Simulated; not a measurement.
Mn2Ge under changes of volume

One of the cells (13.579 Å³/atom); the others are scaled copies at fixed shape and fractional positions:

```
Ge Mn
1.0
     0.00000    2.73096    2.73096
     2.73096    0.00000    2.73096
     2.73096    2.73096    0.00000
Ge Mn
1 2
Direct
  0.75000 0.75000 0.75000
  0.25000 0.25000 0.25000
  0.00000 0.00000 0.00000
```

The cell comes from a database or a generator and needn't be the stable form of this composition.

```yaml
Program: an electronic-structure code
Functional: PBE
Potentials_or_basis: built-in PAW
Cutoff: "420 eV (not typed: the program's choice for these potentials)"
k_mesh: 8 × 8 × 8
Occupations: fermi-dirac, width 0.05 eV
Spin: collinear spin, ferromagnetic start
Starting_moments: "[0.0, 4.0, 4.0] μB"
```

| volume (Å³/atom) | energy over the lowest point (meV/atom) | pressure (GPa) |
| --- | --- | --- |
| 12.764 | 85.91 | 17.5 |
| 13.035 | 59.43 | 13.9 |
| 13.307 | ? | ? |
| 13.579 | 22.98 | 7.9 |
| 13.850 | 11.81 | 5.6 |
| 14.122 | 4.28 | 3.5 |
| 14.393 | 0.00 | 1.6 |

Question: What does the run at 13.307 Å³/atom give?

Answer: Energy over the lowest point 38.62 meV/atom; pressure 10.7 GPa.

Worked out: A Birch-Murnaghan fit of order 3 (a polynomial in V^(-2/3)) to the other rows has its minimum at 14.70 Å³/atom, just outside them, with B0 = V·E''(V) = 74 GPa (rough, since the energies scatter). It gives 38.67 meV/atom at 13.307 Å³/atom, against the run's 38.62, and -dE/dV = 10.6 GPa, against 10.7.

Energies are extrapolated to zero smearing.

Caveats: the starting moments weren't kept.

Cost: 7 timed runs behind this (PBE single point; inputs of 3 atoms) took 7.5 to 8.8 s of wall time each (median 7.9 s), on 2 threads of Arm Neoverse V2. Launch command: `dft run input.yaml --threads 2 --pin off --max-ram 5120MiB --backend cpu --events-out ev --progress --plain --runs-dir out`. The hosts were shared with other jobs. The program was a development build.
